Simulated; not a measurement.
**Excited configurations of Se³⁺**

Aim: excitation energies and quantum defects of the outer electron of Se³⁺, by total-energy differences.

Method: Dirac Kohn-Sham, BLYP, spin-unpolarised, spherical densities, finite nucleus; open shells are shared between the two j in proportion to 2j + 1. Code: a radial shooting solver on a logarithmic mesh, Libxc functionals.

### 1 The system

```
element            : selenium (Z = 34)
charge             : +3
electrons          : 31
configuration      : [Ar] 3d10 4s2 4p1
nuclear rms radius : 4.14 fm
```

The outer shells:

Se³⁺
```
[Ar] core
3d [↑↓][↑↓][↑↓][↑↓][↑↓]
4s [↑↓]
4p [↑ ][  ][  ]
```

### 2 Ground configuration: [Ar] 3d10 4s2 4p1

The run's settings:

```text
Z 34
configuration [Ar] 3d10 4s2 4p1
relativity Dirac
functional b88,lyp
spin unpolarised
j_filling average
nucleus finite rms 4.14 fm
c 137.035999084
```

### 3 The ion: [Ar] 3d10 4s2

Changes since step 2:

```diff
@@ -1,3 +1,3 @@
 Z 34
-configuration [Ar] 3d10 4s2 4p1
+configuration [Ar] 3d10 4s2
 relativity Dirac
```

### 4 Outer electron in 4d: [Ar] 3d10 4s2 4d1

Changes since step 3:

```diff
@@ -1,3 +1,3 @@
 Z 34
-configuration [Ar] 3d10 4s2
+configuration [Ar] 3d10 4s2 4d1
 relativity Dirac
```

### 5 Outer electron in 4f: [Ar] 3d10 4s2 4f1

Changes since step 4:

```diff
@@ -1,3 +1,3 @@
 Z 34
-configuration [Ar] 3d10 4s2 4d1
+configuration [Ar] 3d10 4s2 4f1
 relativity Dirac
```

### 6 Outer electron in 5s: [Ar] 3d10 4s2 5s1

Changes since step 5:

```diff
@@ -1,3 +1,3 @@
 Z 34
-configuration [Ar] 3d10 4s2 4f1
+configuration [Ar] 3d10 4s2 5s1
 relativity Dirac
```

### 7 Outer electron in 5d: [Ar] 3d10 4s2 5d1

Changes since step 6:

```diff
@@ -1,3 +1,3 @@
 Z 34
-configuration [Ar] 3d10 4s2 5s1
+configuration [Ar] 3d10 4s2 5d1
 relativity Dirac
```

### 8 Outer electron in 5f: [Ar] 3d10 4s2 5f1

Changes since step 7:

```diff
@@ -1,3 +1,3 @@
 Z 34
-configuration [Ar] 3d10 4s2 5d1
+configuration [Ar] 3d10 4s2 5f1
 relativity Dirac
```

### 9 Outer electron in 6s: [Ar] 3d10 4s2 6s1

Changes since step 8:

```diff
@@ -1,3 +1,3 @@
 Z 34
-configuration [Ar] 3d10 4s2 5f1
+configuration [Ar] 3d10 4s2 6s1
 relativity Dirac
```

### 10 Outer electron in 6p: [Ar] 3d10 4s2 6p1

Changes since step 9:

```diff
@@ -1,3 +1,3 @@
 Z 34
-configuration [Ar] 3d10 4s2 6s1
+configuration [Ar] 3d10 4s2 6p1
 relativity Dirac
```

### 11 Outer electron in 6d: [Ar] 3d10 4s2 6d1

Changes since step 10:

```diff
@@ -1,3 +1,3 @@
 Z 34
-configuration [Ar] 3d10 4s2 6p1
+configuration [Ar] 3d10 4s2 6d1
 relativity Dirac
```

### 12 Outer electron in 6f: [Ar] 3d10 4s2 6f1

Changes since step 11:

```diff
@@ -1,3 +1,3 @@
 Z 34
-configuration [Ar] 3d10 4s2 6d1
+configuration [Ar] 3d10 4s2 6f1
 relativity Dirac
```

### 13 Outer electron in 7s: [Ar] 3d10 4s2 7s1

Changes since step 12:

```diff
@@ -1,3 +1,3 @@
 Z 34
-configuration [Ar] 3d10 4s2 6f1
+configuration [Ar] 3d10 4s2 7s1
 relativity Dirac
```

### 14 Outer electron in 7d: [Ar] 3d10 4s2 7d1

Changes since step 13:

```diff
@@ -1,3 +1,3 @@
 Z 34
-configuration [Ar] 3d10 4s2 7s1
+configuration [Ar] 3d10 4s2 7d1
 relativity Dirac
```

### 15 Outer electron in 7f: [Ar] 3d10 4s2 7f1

Changes since step 14:

```diff
@@ -1,3 +1,3 @@
 Z 34
-configuration [Ar] 3d10 4s2 7d1
+configuration [Ar] 3d10 4s2 7f1
 relativity Dirac
```

What does the calculation give? Wanted: for each run, outer orbital; excitation; binding; n*; quantum defect; <r>.

The runs gave:

```csv
outer orbital,excitation (eV),binding (eV),n*,quantum defect,<r> (bohr)
4d,17.122,25.148,2.942,1.058,2.616
4f,27.958,14.312,3.900,0.100,4.102
5s,18.670,23.600,3.037,1.963,3.548
5d,28.251,14.019,3.941,1.059,5.241
5f,32.716,9.554,4.773,0.227,7.165
6s,28.629,13.641,3.995,2.005,6.146
6p,30.382,11.888,4.279,1.721,6.828
6d,33.163,9.107,4.889,1.111,8.439
6f,35.522,6.748,5.680,0.320,10.90
7s,33.347,8.923,4.939,2.061,9.395
7d,35.813,6.457,5.806,1.194,12.28
7f,37.252,5.018,6.586,0.414,15.26
```

In words: Binding is E(ion) − E, and n* = 4/√(2·binding) in atomic units. The Δ-SCF energy to the ion that was run is 42.270 eV (NIST's first ionisation energy, to the ion's ground state: 42.947 eV, measured). Mean quantum defects: d 1.11, f 0.27, s 2.01, p 1.72. They fall with l, since high-l orbitals stay out of the core. Self-interaction in the functional shifts them, so they are the method's values and not measured ones. Spin polarisation and multiplet splitting are left out, so open shells lie too high by an amount that depends on their filling. Sharing an open shell by 2j + 1 raises it above the true ground level by a part of the spin-orbit splitting, which enters the differences from NIST.

**Sources of the measured values.**

From NIST: ionisation energy of Se³⁺ 42.947 eV.

Timing: 14 timed runs behind this needed 0.1 to 0.2 s of wall time each (median 0.15 s), on one thread (processor not recorded).
